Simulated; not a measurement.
**AlGaHO (quartet): correlated methods under varied settings**

What do other methods and options give for AlGaHO (quartet) at this geometry, and how long do they take?

Computed with an electronic-structure code, Gaussian basis. Level: the settings change from run to run.

28 further runs of the same task are left out: 1 for a known fault of the program, 15 that didn't finish, 12 set aside as unsound or not needed. Runs told in other sessions of the task aren't counted.

## (1) The system

The geometry is a PBE0/def2-TZVP stationary point (not a proven minimum). No spin-orbit coupling is included. The filled d shell of Ga may be among the frozen orbitals whatever the setting's name suggests.

4 atoms, charge 0, spin multiplicity 4.

Atoms are counted from 1 here; the program's logs count them from 0.

Bond lengths: Ga1–Al2 2.517 Å, Al2–O3 1.752 Å, Al2–H4 1.586 Å. Angles: Ga1–Al2–O3 119.0°, Ga1–Al2–H4 123.6°, O3–Al2–H4 117.4°.

## (2) HF (UHF)/6-31G*

File in.yaml:

```yaml
crystal:
  periodic: [false, false, false]
  atoms:
    - {symbol: Ga, position_ang: [0.000000, -0.063778, 1.117653]}
    - {symbol: Al, position_ang: [0.000000, 0.534774, -1.326746]}
    - {symbol: O, position_ang: [0.000000, -0.751594, -2.515678]}
    - {symbol: H, position_ang: [0.000000, 2.026705, -1.864334]}
basis:
  gaussian: {orbitals: "6-31G*"}
magnetization: {spin_polarized: true, initial_magnetization: 3}
hamiltonian: {xc: hf}
output: {forces: true, orbitals: {seedname: orbitals}}
```

On the command line:

```
$ dft run in.yaml --threads 1 --pin off --events-out ev --progress --plain --max-ram 2393MiB
```

The program printed:

```text
Functional definition: HF
  name "HF"
  cite "Fock, Z. Phys. 61, 126 (1930) doi:10.1007/BF01340294"
  parent pbe
  exchange = exact_x
  correlation = 0
633 factors; integrals over basis functions are off by at most 7.7e-4 eV
mean field evaluation 1: about -60955.2242 eV, gradient 2.4e1 eV
mean field evaluation 2: about -60955.2466 eV, gradient 2.4e1 eV
mean field evaluation 4: about -60960.4073 eV, gradient 4.1e0 eV
mean field evaluation 8: about -60960.8978 eV, gradient 6.4e-1 eV
mean field evaluation 16: about -60960.9569 eV, gradient 2.2e-5 eV
mean field evaluation 32: about -60960.8667 eV, gradient 2.6e-1 eV
mean field evaluation 64: about -60960.9385 eV, gradient 1.8e-1 eV
mean field evaluation 96: about -60960.3014 eV, gradient 2.0e0 eV
mean field evaluation 128: about -60960.7678 eV, gradient 6.3e-2 eV
mean field evaluation 160: about -60954.8822 eV, gradient 9.6e0 eV
mean field evaluation 192: about -60960.8124 eV, gradient 9.4e-1 eV
mean field evaluation 224: about -60960.6415 eV, gradient 1.6e-1 eV
mean field evaluation 256: about -60960.9561 eV, gradient 9.0e-2 eV
mean field evaluation 288: about -60960.7079 eV, gradient 2.8e0 eV
mean field -60960.95692175 eV, -2240.2738460537 hartree, gradient 1.0e-5 eV, S^2 3.771991; 6 other end points of the search recorded, 0 dependent functions left out
the calculation of the forces begins
reference -60960.95692175 eV, -2240.2738460537 hartree; 28, 25 occupied and 43, 46 virtual orbitals, 633 factors
Total energy: -60960.95692175 eV, -2240.2738460537 hartree
Atom 0 at     0.000000    -0.063778     1.117653 Å, force    -0.000000    -0.034546     0.086224 eV/Å
Atom 1 at     0.000000     0.534774    -1.326746 Å, force    -0.000000     0.101924    -0.117459 eV/Å
Atom 2 at     0.000000    -0.751594    -2.515678 Å, force     0.000000     0.039992     0.024928 eV/Å
Atom 3 at     0.000000     2.026705    -1.864334 Å, force     0.000000    -0.107370     0.006308 eV/Å
Dipole moment:     0.000000     0.202067     0.370913 e Å
```

It took 8 s on 1 thread of Arm Neoverse V2, shared host.

From the report: ⟨S²⟩ of the determinant 3.772 (pure quartet: 3.75).

## (3) HF (UHF)/cc-pVDZ

Changes to in.yaml since step 2:

```diff
@@ -8,5 +8,6 @@
 basis:
-  gaussian: {orbitals: "6-31G*"}
+  gaussian: {orbitals: cc-pVDZ}
 magnetization: {spin_polarized: true, initial_magnetization: 3}
-hamiltonian: {xc: hf}
-output: {forces: true, orbitals: {seedname: orbitals}}
+hamiltonian: {xc: hf, pseudopotentials: {relativity: scalar}}
+accuracy: high
+output: {orbitals: {seedname: orbitals}}
```

Launched as before.

The program printed:

```text
Functional definition: HF
  name "HF"
  cite "Fock, Z. Phys. 61, 126 (1930) doi:10.1007/BF01340294"
  parent pbe
  exchange = exact_x
  correlation = 0
1309 factors; integrals over basis functions are off by at most 4.7e-9 eV
mean field evaluation 1: about -61384.2566 eV, gradient 2.3e1 eV
mean field evaluation 2: about -61384.3022 eV, gradient 2.3e1 eV
mean field evaluation 4: about -61388.9250 eV, gradient 3.6e0 eV
mean field evaluation 8: about -61389.2971 eV, gradient 7.1e-1 eV
mean field evaluation 16: about -61389.3657 eV, gradient 2.6e-4 eV
mean field evaluation 32: about -61389.2747 eV, gradient 2.8e-1 eV
mean field evaluation 64: about -61388.8965 eV, gradient 2.5e0 eV
mean field evaluation 96: about -61388.8047 eV, gradient 1.7e0 eV
mean field evaluation 128: about -61388.0142 eV, gradient 6.5e-1 eV
mean field evaluation 160: about -61389.1770 eV, gradient 8.5e-7 eV
mean field evaluation 192: about -61388.6899 eV, gradient 5.8e-1 eV
mean field evaluation 224: about -61387.7259 eV, gradient 3.5e0 eV
mean field evaluation 256: about -61389.0473 eV, gradient 3.6e-1 eV
mean field evaluation 288: about -61389.3657 eV, gradient 2.8e-5 eV
mean field -61389.36566901 eV, -2256.0175771295 hartree, gradient 1.2e-8 eV, S^2 3.774435; 6 other end points of the search recorded, 0 dependent functions left out
reference -61389.36566901 eV, -2256.0175771295 hartree; 28, 25 occupied and 36, 39 virtual orbitals, 1309 factors
Total energy: -61389.36566901 eV, -2256.0175771295 hartree
Relativity: scalar
```

Run time: 11 s. Hardware: 1 thread of Arm Neoverse V2, shared host.

From the report: ⟨S²⟩ of the determinant 3.774 (pure quartet: 3.75).

## (4) CCSD/cc-pVDZ

Changes to in.yaml since step 3:

```diff
@@ -10,4 +10,4 @@
 magnetization: {spin_polarized: true, initial_magnetization: 3}
-hamiltonian: {xc: hf, pseudopotentials: {relativity: scalar}}
+hamiltonian: {xc: {name: B3LYP}}
+correlation: {method: ccsd, electrons: outside_noble_gas}
 accuracy: high
-output: {orbitals: {seedname: orbitals}}
```

Same command.

The program printed:

```text
Functional definition: B3LYP
  name "B3LYP"
  cite "Stephens, Devlin, Chabalowski & Frisch, J. Phys. Chem. 98, 11623 (1994) doi:10.1021/j100096a001"
  cite "Becke, Phys. Rev. A 38, 3098 (1988) doi:10.1103/PhysRevA.38.3098"
  cite "Lee, Yang & Parr, Phys. Rev. B 37, 785 (1988) doi:10.1103/PhysRevB.37.785"
  cite "Vosko, Wilk & Nusair, Can. J. Phys. 58, 1200 (1980) doi:10.1139/p80-159"
  parameter a0 = 0.2
  parameter ax = 0.72
  parameter ac = 0.81
  exchange = (1 - a0 - ax)*slater_x + ax*b88_x + a0*exact_x
  correlation = (1 - ac)*vwn_rpa_c + ac*lyp_c
1311 factors; integrals over basis functions are off by at most 4.7e-9 eV
mean field evaluation 1: about -61026.3275 eV, gradient 4.3e1 eV
mean field evaluation 2: about -61026.3693 eV, gradient 4.3e1 eV
mean field evaluation 4: about -61027.7853 eV, gradient 3.1e1 eV
mean field evaluation 8: about -61036.1732 eV, gradient 2.1e0 eV
mean field evaluation 16: about -61036.2225 eV, gradient 1.6e-3 eV
mean field evaluation 32: about -61036.2225 eV, gradient 4.0e-7 eV
mean field evaluation 64: about -61035.9688 eV, gradient 6.9e-6 eV
mean field evaluation 96: about -61036.1546 eV, gradient 1.7e0 eV
mean field evaluation 128: about -60982.0036 eV, gradient 5.4e1 eV
mean field evaluation 160: about -61029.1827 eV, gradient 1.0e1 eV
mean field -61036.40773885 eV, -2243.0466124397 hartree, gradient 1.3e-8 eV, S^2 3.756929; 12 other end points of the search recorded, 0 dependent functions left out
20 core orbitals not correlated, not the lowest: weight in the atoms' cores, before any rotation towards them, 0.999 or more for the frozen orbitals, at most 0.000 for the correlated occupied ones
reference -60967.29209890 eV, -2240.5066595199 hartree; 8, 5 occupied and 36, 39 virtual orbitals, 1311 factors
second order -6.63618617 eV of doubles, -0.36452828 eV of singles
cycle   1  -7.26775518 eV  change   -2.7e-1 eV  update   9.8e-2
cycle   2  -7.51910337 eV  change   -2.5e-1 eV  update   4.2e-2
cycle   3  -7.61931191 eV  change   -1.0e-1 eV  update   1.6e-2
cycle   4  -7.62529540 eV  change   -6.0e-3 eV  update   6.3e-3
cycle   5  -7.62634567 eV  change   -1.1e-3 eV  update   3.7e-3
cycle   6  -7.62668924 eV  change   -3.4e-4 eV  update   2.1e-3
cycle   7  -7.62677822 eV  change   -8.9e-5 eV  update   1.4e-3
cycle   8  -7.62704105 eV  change   -2.6e-4 eV  update   1.1e-3
cycle   9  -7.62734188 eV  change   -3.0e-4 eV  update   8.9e-4
cycle  10  -7.62726948 eV  change    7.2e-5 eV  update   6.5e-4
cycle  11  -7.62745401 eV  change   -1.8e-4 eV  update   3.7e-4
cycle  12  -7.62751247 eV  change   -5.8e-5 eV  update   1.6e-4
cycle  13  -7.62764741 eV  change   -1.3e-4 eV  update   9.0e-5
cycle  14  -7.62767950 eV  change   -3.2e-5 eV  update   5.1e-5
cycle  15  -7.62769499 eV  change   -1.5e-5 eV  update   3.1e-5
cycle  16  -7.62769530 eV  change   -3.1e-7 eV  update   1.9e-5
cycle  17  -7.62769216 eV  change    3.1e-6 eV  update   9.6e-6
cycle  18  -7.62769363 eV  change   -1.5e-6 eV  update   6.0e-6
cycle  19  -7.62769495 eV  change   -1.3e-6 eV  update   3.7e-6
cycle  20  -7.62769512 eV  change   -1.7e-7 eV  update   2.0e-6
cycle  21  -7.62769519 eV  change   -6.8e-8 eV  update   1.2e-6
cycle  22  -7.62769506 eV  change    1.3e-7 eV  update   8.7e-7
cycle  23  -7.62769501 eV  change    4.5e-8 eV  update   6.2e-7
cycle  24  -7.62769525 eV  change   -2.4e-7 eV  update   4.6e-7
cycle  25  -7.62769529 eV  change   -4.3e-8 eV  update   3.1e-7
cycle  26  -7.62769538 eV  change   -8.5e-8 eV  update   2.2e-7
cycle  27  -7.62769542 eV  change   -4.0e-8 eV  update   1.4e-7
cycle  28  -7.62769543 eV  change   -1.0e-8 eV  update   8.1e-8
cycle  29  -7.62769543 eV  change   -6.0e-9 eV  update   5.3e-8
cycle  30  -7.62769546 eV  change   -2.9e-8 eV  update   3.9e-8
cycle  31  -7.62769554 eV  change   -7.5e-8 eV  update   8.6e-8
cycle  32  -7.62769556 eV  change   -2.8e-8 eV  update   3.3e-8
cycle  33  -7.62769557 eV  change   -6.7e-9 eV  update   1.7e-8
cycle  34  -7.62769557 eV  change   -1.7e-9 eV  update   9.6e-9
cycle  35  -7.62769557 eV  change   5.2e-10 eV  update   5.1e-9
cycle  36  -7.62769557 eV  change   9.3e-10 eV  update   2.7e-9
cycle  37  -7.62769557 eV  change   2.6e-10 eV  update   1.5e-9
Total energy: -60974.91979447 eV, -2240.7869721619 hartree
```

Run time: 60 s. Hardware: 1 thread of Arm Neoverse V2, shared host; peak memory 0.37 GiB.

From the report: ⟨S²⟩ of the determinant 3.757 (pure quartet: 3.75); correlation -7.6277 eV; T1 0.028; largest double amplitude 0.07. The orbitals are Kohn-Sham ones, so correlation energy and T1 don't compare with those on Hartree-Fock orbitals.

## (5) CCSD/cc-pVDZ

Changes to in.yaml since step 4:

```diff
@@ -10,4 +10,4 @@
 magnetization: {spin_polarized: true, initial_magnetization: 3}
-hamiltonian: {xc: {name: B3LYP}}
-correlation: {method: ccsd, electrons: outside_noble_gas}
-accuracy: high
+hamiltonian: {xc: {name: r2SCAN}}
+correlation: {method: ccsd, electrons: valence}
+output: {forces: true}
```

The command is unchanged.

The program printed:

```text
Functional definition: r2SCAN
  name "r2SCAN"
  cite "Furness, Kaplan, Ning, Perdew & Sun, J. Phys. Chem. Lett. 11, 8208 (2020) doi:10.1021/acs.jpclett.0c02405"
  cite "Furness, Kaplan, Ning, Perdew & Sun, J. Phys. Chem. Lett. 11, 9248 (2020) doi:10.1021/acs.jpclett.0c03077"
  parent r2scan
  parameter k0 = 0.174
  parameter k1 = 0.065
  parameter a1 = 4.9479
  exchange = r2scan_x(k0 = k0, k1 = k1, a1 = a1)
  correlation = r2scan_c
675 factors; integrals over basis functions are off by at most 8.0e-4 eV
mean field evaluation 1: about -61020.8055 eV, gradient 4.6e1 eV
mean field evaluation 2: about -61020.8055 eV, gradient 4.6e1 eV
mean field evaluation 4: about -61019.5012 eV, gradient 3.7e1 eV
mean field evaluation 8: about -61032.4252 eV, gradient 4.6e-1 eV
mean field evaluation 16: about -61031.8424 eV, gradient 3.0e0 eV
mean field evaluation 32: about -61032.4269 eV, gradient 2.9e-1 eV
mean field evaluation 64: about -61032.3660 eV, gradient 2.0e0 eV
mean field -61032.43018553 eV, -2242.9004400513 hartree, gradient 9.7e-6 eV, S^2 3.761924; 9 other end points of the search recorded, 0 dependent functions left out
15 core orbitals not correlated: weight in the atoms' cores, before any rotation towards them, 1.000 or more for the frozen orbitals, at most 0.000 for the correlated occupied ones
reference -60967.26190577 eV, -2240.5055499428 hartree; 13, 10 occupied and 36, 39 virtual orbitals, 675 factors
second order -7.28581864 eV of doubles, -0.59971329 eV of singles
cycle   1  -7.92421275 eV  change   -5.4e-2 eV  update   1.1e-1
cycle   2  -8.23394880 eV  change   -3.1e-1 eV  update   4.6e-2
cycle   3  -8.33924717 eV  change   -1.1e-1 eV  update   1.6e-2
cycle   4  -8.34717889 eV  change   -7.9e-3 eV  update   6.2e-3
cycle   5  -8.34966908 eV  change   -2.5e-3 eV  update   3.6e-3
cycle   6  -8.35033795 eV  change   -6.7e-4 eV  update   2.2e-3
cycle   7  -8.35073550 eV  change   -4.0e-4 eV  update   1.7e-3
cycle   8  -8.35147717 eV  change   -7.4e-4 eV  update   1.3e-3
cycle   9  -8.35187903 eV  change   -4.0e-4 eV  update   9.7e-4
cycle  10  -8.35183630 eV  change    4.3e-5 eV  update   6.7e-4
cycle  11  -8.35200687 eV  change   -1.7e-4 eV  update   3.6e-4
cycle  12  -8.35190993 eV  change    9.7e-5 eV  update   1.4e-4
cycle  13  -8.35203021 eV  change   -1.2e-4 eV  update   7.0e-5
cycle  14  -8.35206668 eV  change   -3.6e-5 eV  update   4.0e-5
cycle  15  -8.35207582 eV  change   -9.1e-6 eV  update   2.4e-5
cycle  16  -8.35207262 eV  change    3.2e-6 eV  update   1.6e-5
cycle  17  -8.35207173 eV  change    8.9e-7 eV  update   9.1e-6
cycle  18  -8.35206858 eV  change    3.1e-6 eV  update   5.1e-6
cycle  19  -8.35206854 eV  change    4.9e-8 eV  update   2.6e-6
cycle  20  -8.35206978 eV  change   -1.2e-6 eV  update   1.5e-6
cycle  21  -8.35207003 eV  change   -2.5e-7 eV  update   9.1e-7
cycle  22  -8.35206997 eV  change    6.1e-8 eV  update   5.6e-7
cycle  23  -8.35206997 eV  change   -1.5e-9 eV  update   3.9e-7
cycle  24  -8.35206999 eV  change   -1.4e-8 eV  update   2.9e-7
cycle  25  -8.35206995 eV  change    4.0e-8 eV  update   2.2e-7
cycle  26  -8.35206997 eV  change   -2.5e-8 eV  update   1.9e-7
cycle  27  -8.35207004 eV  change   -7.2e-8 eV  update   1.5e-7
cycle  28  -8.35207003 eV  change    1.2e-8 eV  update   1.1e-7
cycle  29  -8.35207009 eV  change   -5.8e-8 eV  update   7.0e-8
the calculation of the forces begins
mean field evaluation 96: about -60967.2160 eV, gradient 1.2e1 eV
Total energy: -60975.61397586 eV, -2240.8124828573 hartree
Atom 0 at     0.000000    -0.063778     1.117653 Å, force     0.000000    -0.040617     0.184829 eV/Å
Atom 1 at     0.000000     0.534774    -1.326746 Å, force     0.000000     0.815050     0.531387 eV/Å
Atom 2 at     0.000000    -0.751594    -2.515678 Å, force    -0.000000    -0.774236    -0.720049 eV/Å
Atom 3 at     0.000000     2.026705    -1.864334 Å, force     0.000000    -0.000197     0.003833 eV/Å
Dipole moment:    -0.000000     0.148190     0.376959 e Å
```

Run time: 61 s. Hardware: 1 thread of Arm Neoverse V2, shared host.

From the report: ⟨S²⟩ of the determinant 3.762 (pure quartet: 3.75); correlation -8.3521 eV; T1 0.023; largest double amplitude 0.06. The orbitals are Kohn-Sham ones, so correlation energy and T1 don't compare with those on Hartree-Fock orbitals.

## (6) All runs side by side

Where basis and cores are those of an earlier UCCSDT(Q)/cc-pVDZ run (-60975.4342 eV), and the records show the same count of frozen orbitals and kind of state, the miss against it is given; a blank cell means that this couldn't be shown.

```csv
level,correlated,functions,energy (eV),from UCCSDT(Q) (meV),time
HF (UHF)/6-31G*,,71,-60960.9569,,8 s
HF (UHF)/cc-pVDZ (relativity set),,64,-61389.3657,,11 s
CCSD/cc-pVDZ (on B3LYP orbitals),outside noble gas,64,-60974.9198,514.4,60 s
CCSD/cc-pVDZ (on r2SCAN orbitals),valence,64,-60975.6140,,61 s
```

## (7) What came out

| quantity | value |
| --- | --- |
| runs | 4 |
| quickest | HF (UHF)/6-31G*, 8 s |
| slowest | CCSD/cc-pVDZ (on r2SCAN orbitals), 61 s |

Total energies in different bases, with other cores or another treatment of relativity can't be set against each other. «valence» and «outside noble gas» are the program's key words; the logs give how many orbitals each freezes, and for Ga to Kr the 3d shell needn't follow the word's plain sense. CCSD/cc-pVDZ (on r2SCAN orbitals) took 8 times as long as HF (UHF)/6-31G*; the jobs differ in more than the method. Cores frozen from Kohn-Sham orbitals shift the total energy.
